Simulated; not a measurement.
# SiNi2: field gradients as cell or settings change, part 2 of 4

More tests of how the quadrupolar parameters of SiNi2 respond to changes of cell, atoms or settings. The cell is a structure deposited in the COD. Its positions were relaxed in an earlier run. Planned: z stretched by +2 %, ions relaxed; z stretched by +3 %, ions relaxed; functional LDA at the relaxed positions; functional PBEsol at the relaxed positions.

DFT, PBE, plane-wave PAW, default files, scalar-relativistic, as far as a step names no other.

## Step 3: Z stretched by +3 %, ions relaxed

Contents of input.yaml:

```yaml
crystal:
  lattice:
    - [3.8050014457, 0.0, 0.0]
    - [-1.9025007228, 3.2952279134, 0.0]
    - [0.0, 0.0, 5.0367]
  atoms:
    - { symbol: Si, position: [0.3333333333, 0.6666666667, 0.75] }
    - { symbol: Si, position: [0.6666666667, 0.3333333333, 0.25] }
    - { symbol: Ni, position: [0.0, 0.0, 0.0], spin: 1.5 }
    - { symbol: Ni, position: [0.0, 0.0, 0.5], spin: 1.5 }
    - { symbol: Ni, position: [0.3333333333, 0.6666666667, 0.25], spin: 1.5 }
    - { symbol: Ni, position: [0.6666666667, 0.3333333333, 0.75], spin: 1.5 }
magnetization:
  spin_polarized: true
kpoints:
  mp_grid: { grid: [14, 14, 10] }
scf:
  occupations: { method: fermi_dirac, width: 0.05 }
hamiltonian:
  xc: pbe
  pseudopotentials: { kind: paw }
output:
  forces: true
  stress: true
  populations: true
  efg: { quadrupole_moments_barn: { Ni: 0.162 }, contact_densities: true }
relax:
  f_tol: 0.02
  max_steps: 60
```

The run is started by

```console
$ dft run input.yaml --threads 1 --pin off --max-ram 3072MiB --backend cpu --events-out ev --progress --plain --runs-dir out
```

What it wrote:

```text
Warning: output.stress: scf.convergence.dr2_threshold = 1e-7 eV (the SCF's general default) is looser than the 6e-10 eV advised for a printed stress (1e-10 eV for each atom of the cell: 6). What an SCF threshold leaves in a stress goes as its square root, and in the free energy as the threshold itself, and one threshold admits the most on a small cell: of the crystals measured, under no hybrid functional and no lock of the moments, on runs that ended without the residual-converged pass, on stresses that held no estimate of that error, the worst erred by over 100 MPa in a component at 1e-7 eV an atom and by under 5 at 1e-10. Every solve of this run answers to scf.convergence.dr2_threshold, and the tensor of one is reported: a single SCF on the reported geometry and on this run's grids (its basis.xc_grid and basis.ecutrho_ratio typed), with scf.convergence.dr2_threshold at 6e-10 eV or tighter, prints it and tightens no other solve. Else set scf.convergence.dr2_threshold to 6e-10 eV or tighter. The threshold is an SCF's pass mark: one that does not reach it within its budget of iterations ends unconverged, or closes short of it on a stop that the run arms, and scf.convergence.dr2_threshold's page says what that costs each kind of run
Warning: RAYON_NUM_THREADS=1 ignored (pool sized by the plan → 1); use --threads N
Engine: dft, x86_64-unknown-linux-gnu
Pseudopotentials: kind: paw
Pseudopotential: Si, paw, valence charge 4, recommended cutoff 420 eV (normal), Si.paw
Pseudopotential: Ni, paw, valence charge 18, recommended cutoff 420 eV (normal), Ni.paw
Functional definition: PBE
  parameter kappa = 0.804
  parameter beta = 0.06672455060314922
  exchange = pbe_x(kappa = kappa, mu = beta*pi^2/3)
  correlation = pbe_c(beta = beta)
Crystal: 6 atoms, lattice volume = 63.152 Å³
Basis set: ecut = 420 eV, 1241 PW (Γ), exchange–correlation on 54×54×72 points (8 copies of the dense FFT grid, shifted against one another)
Bands: 52, of which v1, the nominal top of the filled ones, is band 40 counted from 1 (39 counted from 0)
Symmetry: 24 space group operations
Space group: P63/mmc (ITA 194), of the structure as read, at distance tolerance 4.0e-5 Å
Magnetic group: BNS 194.263 (UNI 1493), of the structure as read, at distance tolerance 4.0e-5 Å
k-points: 144 of 1960
Non-local potential: Si, projectors of the file, l = 0: 2, l = 1: 2, l = 2: 2
Non-local potential: Ni, projectors of the file, l = 0: 3, l = 1: 2, l = 2: 3, l = 3: 1
PAW form: soft (Blöchl's): semilocal exchange-correlation on the pseudo side does not see the compensation charge
PAW one-centre angular grid: Si, 110 points (default); XC on 64 Gauss nodes
PAW one-centre angular grid: Ni, 590 points (default); XC on 64 Gauss nodes
Initial density: superposition of atomic densities (chi_scale 0.1, normalization cell)
Starting moments: Σ|m| = 6 μB on 4 of 6 sites
Initial wavefunctions: pseudopotential atomic-orbital guess
Functional: x = pbe(κ = 0.804, μ = 0.2195149727645171), c = pbe(β = 0.06672455060314922)
SCF iter   1: F=—  HF=-24625.438496 eV  |F-HF|=—  |Δ(HF+E_count)|=         —  Δρ=1.05e-1 (↑1.05e-1 ↓4.04e-2)  dr2=3.45e0  dr2_m=2.37e0  M=2.897 μB ∫|m|=3.817 μB  β_m=0.30  ethr=3.10e-3  ⟨swp⟩=6.4  Hψ=54607  notcnv=0  defer=64
Mixer restart at iter 1: flushing history
preconditioner: auto → Kerker (q_TF=auto, 2.838 Å⁻¹)  [metal: Δε(μ)=0.003 eV  Ē_g=8.896 eV  σ=0.050 eV  W_gap=0.02  n_scr=22 (ndim 8)  ℏωp=32.4 eV  f_vac=0.000  D(μ)=3.32/eV (n_scr^D=22)]
spin=Collinear: Kerker preconditioning applied to the charge; magnetization (m = ρ↑ − ρ↓) channel mixes plain (no charge-response kernel on spin).
SCF iter   2: F=—  HF=-24625.301210 eV  |F-HF|=—  |Δ(HF+E_count)|=   1.37e-1  Δρ=8.13e-2 (↑5.28e-2 ↓8.13e-2)  dr2=6.73e-1  dr2_m=2.47e0  M=2.300 μB ∫|m|=3.135 μB  β_m=0.46  ethr=3.10e-3  ⟨swp⟩=2.1  Hψ=24212  notcnv=0  defer=1100
SCF iter   3: F=—  HF=-24629.340714 eV  |F-HF|=—  |Δ(HF+E_count)|=    4.04e0  Δρ=7.12e-2 (↑4.36e-2 ↓7.12e-2)  dr2=6.73e-1  dr2_m=1.84e0  M=1.775 μB ∫|m|=2.475 μB  β_m=0.23  ethr=8.42e-4  ⟨swp⟩=2.8  Hψ=23919  notcnv=0  defer=1100
SCF iter   4: F=—  HF=-24631.593105 eV  |F-HF|=—  |Δ(HF+E_count)|=    2.25e0  Δρ=5.21e-2 (↑3.74e-2 ↓5.21e-2)  dr2=3.67e-1  dr2_m=1.12e0  M=1.363 μB ∫|m|=1.897 μB  β_m=0.41  ethr=8.42e-4  ⟨swp⟩=2.6  Hψ=23173  notcnv=0  defer=1187
SCF iter   5: F=—  HF=-24633.343246 eV  |F-HF|=—  |Δ(HF+E_count)|=    1.75e0  Δρ=2.52e-2 (↑2.52e-2 ↓2.19e-2)  dr2=4.59e-1  dr2_m=1.51e-1  M=0.574 μB ∫|m|=0.749 μB  β_m=0.49  ethr=4.59e-4  ⟨swp⟩=3.0  Hψ=27795  notcnv=0  defer=1217
SCF iter   6: F=—  HF=-24633.038358 eV  |F-HF|=—  |Δ(HF+E_count)|=   3.05e-1  Δρ=1.56e-2 (↑1.56e-2 ↓1.43e-2)  dr2=2.48e-1  dr2_m=1.94e-2  M=-0.015 μB ∫|m|=0.183 μB  β_m=0.74  ethr=4.59e-4  ⟨swp⟩=3.0  Hψ=26443  notcnv=0  defer=1283
SCF iter   7: F=—  HF=-24633.298209 eV  |F-HF|=—  |Δ(HF+E_count)|=         —  Δρ=1.82e-2 (↑7.94e-3 ↓1.82e-2)  dr2=2.44e-1  dr2_m=2.83e-2  M=-0.008 μB ∫|m|=0.039 μB  β_m=0.74  ethr=3.10e-4  ⟨swp⟩=2.0  Hψ=17269  notcnv=0  defer=1278
Mixer restart at iter 7: flushing history
SCF iter   8: F=—  HF=-24633.421278 eV  |F-HF|=—  |Δ(HF+E_count)|=   1.23e-1  Δρ=1.39e-2 (↑1.39e-2 ↓9.81e-3)  dr2=1.67e-1  dr2_m=3.29e-3  M=-0.000 μB ∫|m|=0.017 μB  β_m=0.60  ethr=3.05e-4  ⟨swp⟩=3.0  Hψ=29485  notcnv=0  defer=1278
SCF iter   9: F=—  HF=-24633.348791 eV  |F-HF|=—  |Δ(HF+E_count)|=   7.25e-2  Δρ=7.71e-3 (↑4.26e-3 ↓7.71e-3)  dr2=6.44e-2  dr2_m=2.37e-3  M=-0.001 μB ∫|m|=0.015 μB  β_m=0.58  ethr=2.08e-4  ⟨swp⟩=2.9  Hψ=31046  notcnv=0  defer=1287
SCF iter  10: F=—  HF=-24633.347107 eV  |F-HF|=—  |Δ(HF+E_count)|=   1.68e-3  Δρ=2.68e-3 (↑2.65e-3 ↓2.68e-3)  dr2=1.31e-2  dr2_m=2.48e-4  M=0.001 μB ∫|m|=0.006 μB  β_m=0.46  ethr=8.06e-5  ⟨swp⟩=2.0  Hψ=20646  notcnv=0  defer=1287
SCF iter  11: F=—  HF=-24633.344957 eV  |F-HF|=—  |Δ(HF+E_count)|=   2.15e-3  Δρ=6.01e-4 (↑4.86e-4 ↓6.01e-4)  dr2=4.49e-4  dr2_m=1.27e-5  M=0.001 μB ∫|m|=0.002 μB  β_m=0.65  ethr=1.64e-5  ⟨swp⟩=2.0  Hψ=21707  notcnv=0  defer=1287
SCF iter  12: F=—  HF=-24633.345271 eV  |F-HF|=—  |Δ(HF+E_count)|=   3.14e-4  Δρ=4.20e-4 (↑4.20e-4 ↓3.77e-4)  dr2=1.78e-4  dr2_m=3.98e-6  M=0.001 μB ∫|m|=0.001 μB  β_m=0.83  ethr=5.61e-7  ⟨swp⟩=2.0  Hψ=21575  notcnv=0  defer=1287
SCF iter  13: F=—  HF=-24633.345253 eV  |F-HF|=—  |Δ(HF+E_count)|=   1.80e-5  Δρ=7.08e-5 (↑3.78e-5 ↓7.08e-5)  dr2=6.43e-6  dr2_m=2.98e-7  M=0.000 μB ∫|m|=0.000 μB  β_m=0.91  ethr=2.22e-7  ⟨swp⟩=2.0  Hψ=20413  notcnv=0  defer=1287
SCF iter  14: F=—  HF=-24633.345277 eV  |F-HF|=—  |Δ(HF+E_count)|=   2.37e-5  Δρ=3.58e-5 (↑2.99e-5 ↓3.58e-5)  dr2=1.98e-6  dr2_m=1.90e-8  M=0.000 μB ∫|m|=0.000 μB  β_m=0.96  ethr=8.03e-9  ⟨swp⟩=2.0  Hψ=16447  notcnv=0  defer=1287
SCF iter  15: F=—  HF=-24633.345276 eV  |F-HF|=—  |Δ(HF+E_count)|=   2.47e-7  Δρ=4.36e-6 (↑2.89e-6 ↓4.36e-6)  dr2=2.56e-8  dr2_m=4.09e-10  M=0.000 μB ∫|m|=0.000 μB  β_m=0.98  ethr=2.48e-9  ⟨swp⟩=2.1  Hψ=18672  notcnv=0  defer=1287
SCF iter  16: F=—  HF=-24633.345276 eV  |F-HF|=—  |Δ(HF+E_count)|=   1.50e-8  Δρ=1.02e-5 (↑1.02e-5 ↓1.00e-5)  dr2=2.01e-7  dr2_m=1.96e-11  M=0.000 μB ∫|m|=0.000 μB  β_m=0.98  ethr=3.19e-11  ⟨swp⟩=2.0  Hψ=25494  notcnv=0  defer=1287
SCF iter  17: F=-24633.345276 eV  HF=-24633.345276 eV  |F-HF|=2.72e-9  |Δ(HF+E_count)|=   1.34e-8  Δρ=1.12e-6 (↑1.12e-6 ↓1.03e-6)  dr2=2.45e-9  dr2_m=2.24e-12  M=0.000 μB ∫|m|=0.000 μB  ethr=3.19e-11  ⟨swp⟩=2.0  Hψ=43022  notcnv=0
WARN: the starting moments were not kept: the SCF closed with an absolute magnetisation of 2.9e-6 μB, where they sum to 6 μB in size (4 sites). That is at most 0.1 of that sum. Measured as dr2_m measures the in/out step, that magnetisation stands 7.0e-12 eV from none, at or under the dr2_threshold of 1.0e-7 eV: it is no larger than a step whose dr2_m would equal this threshold. The system may hold no moment; this SCF shows only that its start led to no more than that. To try another start: raise the starting moments (crystal.atoms[].spin, magnetization.per_species, magnetization.initial_magnetization, or on a non-collinear deck that types none of these the spinor_matrix: blocks that start its atoms; where the total moment is fixed, keep their sum and leave initial_magnetization as it is; typed ones take the place of any that the run laid by itself, positive ones on a crystal's lanthanoids without a Hubbard term where scf.initial_density.shell_occupations: [] is typed) or, if the notice of its spin-set hold's release reads "site moments contracting" or "site moments show no strong build", lengthen the hold (scf.mixing.spin_hold: { on: { confirm: 4 } }). Each may lead to a state that holds a moment. A second SCF, from the converged charge density, with the starting moments and any scf.initial_density.shell_occupations laid on it anew, would have followed, and was not run: the deck does not ask for one (magnetization.retry_lost_moments is false, the default). To let it run, set magnetization.retry_lost_moments: true and run the deck again, where that key's refused combinations let it; where memory then withholds it, that run's warning says so.
SCF 1 converged in 17 iterations: F = -24633.345276 eV  dr2 = 2.45e-9
relax step   1: F+E_penalty+E_count = -24633.34527643 eV  Δ(F+E_penalty+E_count) = +0.000e0 eV  max|allowed force component| = 1.619e-16 eV/Å  Δτ_max = 0.0000 Å  (17 SCF iters, accepted)
NSCF: frozen V_eff on 144 k-points
the band table was solved once a step of the walk had ended and its energy, with any forces and stress, was formed, with the checks that follow a solve (63999 applications of the Hamiltonian). They found nothing against the state; the energy, forces and stress were not computed again (output.eigenvalues in the input reference)
SCF converged after 17 iterations
Magnetization: 0.0000 μB (40.0000 up, 40.0000 down)
Absolute magnetization: 0.0000 μB (∫|ρ↑−ρ↓|, with the PAW one-centre terms)
Spin contamination: 0.0000 ħ² per cell (⟨S²⟩ above its minimum at these occupations)
Per-site moments (μB) at R_I (Å): [(2.565620096361925e-8, 0.9061876761867482), (2.5656201058076757e-8, 0.9061876761867482), (9.971967745463455e-7, 1.038819375), (9.971967745543504e-7, 1.038819375), (2.262445235984003e-7, 0.9061876761867482), (2.262445235577144e-7, 0.9061876761867482)]
Free energy (F): -24633.345276 eV
Harris-Foulkes:  -24633.345276 eV  (|F-HF|=2.72e-9)
Internal energy: -24633.316201 eV  (E = F + TS)
E sigma→0 (E₀):  -24633.330739 eV
Entropy (-TS):   -0.029075 eV (-4.846 meV/atom)
Fermi energy:    17.964148 eV
--- Per-component energies (eV) ---
  E_band       = -1089.948943
  E_kinetic    = 1234.046504
  E_local      = -15713.876857  (includes V_loc(G=0)·N_el)
  E_nonlocal   = 2597.754228
  E_hartree    = 6727.558654
  E_xc         = -458.351352
  E_vxc        = -542.883732  (∫ρ·V_xc dr)
  E_paw        = -7551.955243  (= ΣΔE_a)
  E_vpaw       = -2120.110434  (= ΣTr[D̂ρ^β])
  E_aug_tail   = 0.002001  (compensation charges beyond the density's cutoff)
  E_ewald      = -11468.494137
  E_smearing   = -0.029075  (= −TS)
  E_closure    = 0.000000  (closes the sum)
  Σ components = -24633.345276   (vs F -24633.345276, Δ=0.00e0)
--- Forces (eV/Å), atoms counted from 1 ---
  atom   1  Si    -0.00000000    -0.00000000    -0.00000000
  atom   2  Si     0.00000000     0.00000000     0.00000000
  atom   3  Ni    -0.00000000    -0.00000000     0.00000000
  atom   4  Ni    -0.00000000    -0.00000000     0.00000000
  atom   5  Ni    -0.00000000    -0.00000000    -0.00000000
  atom   6  Ni     0.00000000     0.00000000     0.00000000
  max |Σ_I F_I| component: 3.70e-17 eV/Å
--- Stress (GPa, compression-positive) ---
       15.839372      -0.000000       0.000000
       -0.000000      15.839372       0.000000
        0.000000       0.000000       3.993978
  P = ⅓ Tr σ = 11.8909 GPa (118.909 kbar)
--- PAW observables at the nuclei: V_zz in 10²¹ V/m², potentials from the cell's mean, atoms counted from 1 ---
  atom   1  Si V_zz =    +4.672172   η = 0.0000   by run symmetry: allowed
            electrostatic potential = -1368.818825 V   contact ρ = 12808.967598 e/Å³   contact ρ_s (e/Å³): all electrons +0.000001, valence +0.000001
  atom   2  Si V_zz =    +4.672172   η = 0.0000   by run symmetry: allowed
            electrostatic potential = -1368.818825 V   contact ρ = 12808.967598 e/Å³   contact ρ_s (e/Å³): all electrons +0.000001, valence +0.000001
  atom   3  Ni V_zz =    -0.788105   η = 0.0000   by run symmetry: allowed   C_q = -3.0871 MHz
            electrostatic potential = -3576.366382 V   contact ρ = 130398.901462 e/Å³   contact ρ_s (e/Å³): all electrons -0.000000, valence +0.000003
  atom   4  Ni V_zz =    -0.788105   η = 0.0000   by run symmetry: allowed   C_q = -3.0871 MHz
            electrostatic potential = -3576.366382 V   contact ρ = 130398.901462 e/Å³   contact ρ_s (e/Å³): all electrons -0.000000, valence +0.000003
  atom   5  Ni V_zz =    +1.008271   η = 0.0000   by run symmetry: allowed   C_q = +3.9495 MHz
            electrostatic potential = -3576.212875 V   contact ρ = 130408.175915 e/Å³   contact ρ_s (e/Å³): all electrons +0.000000, valence +0.000001
  atom   6  Ni V_zz =    +1.008271   η = 0.0000   by run symmetry: allowed   C_q = +3.9495 MHz
            electrostatic potential = -3576.212875 V   contact ρ = 130408.175915 e/Å³   contact ρ_s (e/Å³): all electrons +0.000000, valence +0.000001
--- Band table (eV; the first three rows and the last of 288) ---
  k-point 0 ↑: bands = ["-85.6494", "-85.6484", "-85.3823", "-85.3733", "-46.1437", "-46.1437", "-46.1394", "-46.1394", "-45.9366", "-45.9347", "-45.8620", "-45.7798", "-45.7798", "-45.7759", "-45.7759", "-45.7538", "5.0742", "9.3659", "11.1557", "12.6798", "12.6798", "13.8300", "13.8300", "13.9709", "14.0523", "14.0523", "14.6783", "14.6783", "15.8758", "15.8758", "16.1445", "16.4514", "16.4514", "16.5845", "16.5845", "16.6726", "17.3532", "17.3532", "17.9767", "20.9859", "20.9859", "21.0757", "21.1034", "21.1034", "21.3636", "22.2886", "22.2886", "24.0265", "26.3734", "26.3734", "27.3107", "27.3107"]
  k-point 1 ↑: bands = ["-85.6494", "-85.6484", "-85.3821", "-85.3735", "-46.1436", "-46.1436", "-46.1395", "-46.1395", "-45.9366", "-45.9349", "-45.8593", "-45.7797", "-45.7797", "-45.7760", "-45.7760", "-45.7564", "5.1325", "9.0485", "11.4479", "12.6937", "12.6937", "13.7162", "13.7162", "13.9752", "14.1511", "14.1511", "14.6695", "14.6695", "15.9177", "15.9177", "16.1261", "16.4538", "16.4538", "16.5828", "16.5828", "16.6991", "17.3205", "17.3205", "18.0484", "21.0485", "21.0485", "21.0818", "21.1171", "21.1171", "21.2646", "22.2281", "22.2281", "24.1276", "25.7098", "25.7098", "28.0057", "28.0057"]
  k-point 2 ↑: bands = ["-85.6493", "-85.6485", "-85.3815", "-85.3741", "-46.1433", "-46.1433", "-46.1398", "-46.1398", "-45.9368", "-45.9351", "-45.8513", "-45.7795", "-45.7795", "-45.7763", "-45.7763", "-45.7640", "5.3067", "8.4116", "12.0094", "12.7355", "12.7355", "13.5328", "13.5328", "13.9727", "14.2903", "14.2903", "14.6472", "14.6472", "16.0349", "16.0349", "16.0859", "16.4612", "16.4612", "16.5778", "16.5778", "16.7104", "17.2254", "17.2254", "18.3264", "21.0317", "21.1126", "21.1589", "21.1589", "21.2357", "21.2357", "22.0716", "22.0716", "24.3089", "24.8022", "24.8022", "27.0247", "27.5142"]
  k-point 143 ↓: bands = ["-85.6486", "-85.6486", "-85.3781", "-85.3781", "-46.1445", "-46.1445", "-46.1426", "-46.1426", "-45.9408", "-45.9408", "-45.8062", "-45.8062", "-45.7814", "-45.7814", "-45.7691", "-45.7691", "8.9915", "8.9915", "11.1025", "11.1025", "12.0471", "12.0471", "13.8895", "13.8895", "14.6626", "14.6626", "15.0119", "15.0119", "15.3759", "15.3759", "15.5828", "15.5828", "16.2689", "16.2689", "16.5002", "16.5002", "16.5743", "16.5743", "16.8454", "16.8454", "17.8088", "17.8088", "23.2511", "23.2511", "23.8952", "23.8952", "25.7390", "25.7390", "26.5001", "26.5001", "27.4273", "27.4273"]
--- Relaxed structure (1 steps of the walk, 1 accepted, 0 SCFs on fresh bases) ---
  F+E_penalty+E_count = -24633.34527643 eV   max|allowed force component| = 1.619e-16 eV/Å
  atoms:
    - { symbol: Si, position: [0.3333333333333333, 0.6666666666666665, 0.75] }
    - { symbol: Si, position: [0.6666666666666666, 0.33333333333333326, 0.25] }
    - { symbol: Ni, position: [0.0, 0.0, 0.0] }
    - { symbol: Ni, position: [0.0, 0.0, 0.5] }
    - { symbol: Ni, position: [0.3333333333333333, 0.6666666666666665, 0.25] }
    - { symbol: Ni, position: [0.6666666666666666, 0.33333333333333326, 0.75] }
--- Löwdin populations: 6 sites ---
  site symbol       q [e]    m [muB]
     0     Si      4.4304     0.0000
     1     Si      4.4304     0.0000
     2     Ni     17.5427     0.0000
     3     Ni     17.5427     0.0000
     4     Ni     17.5880     0.0000
     5     Ni     17.5880     0.0000
  spilling = 0.010972 (of n_electrons = 80.000000)
```

Wall time 64 s (1 thread of Intel Xeon 6975P-C (Granite Rapids), shared host); peak memory 1.1 GiB.

No atom moved: the forces were under the tolerance from the start.

At the end: no gap over 0.1 eV on the mesh, largest force 0.000 eV/Å, pressure 11.9 GPa.

Against step 2 (V_zz in 10²¹ V/m²):

```
site  atoms  V_zz, step 2  V_zz, step 3  η, step 2  η, step 3
  Si   1, 2          4.48          4.67       0.00       0.00
 Ni3   3, 4         -0.98         -0.79       0.00       0.00
 Ni5   5, 6          1.13          1.01       0.00       0.00
```

The sizes of the gradients above 0.15 moved by 11 % in the median, 20 % at the site that moves most (small gradients counted from 0.15; Ni3, -0.98 to -0.79).

(Continued in part 3 of 4.)
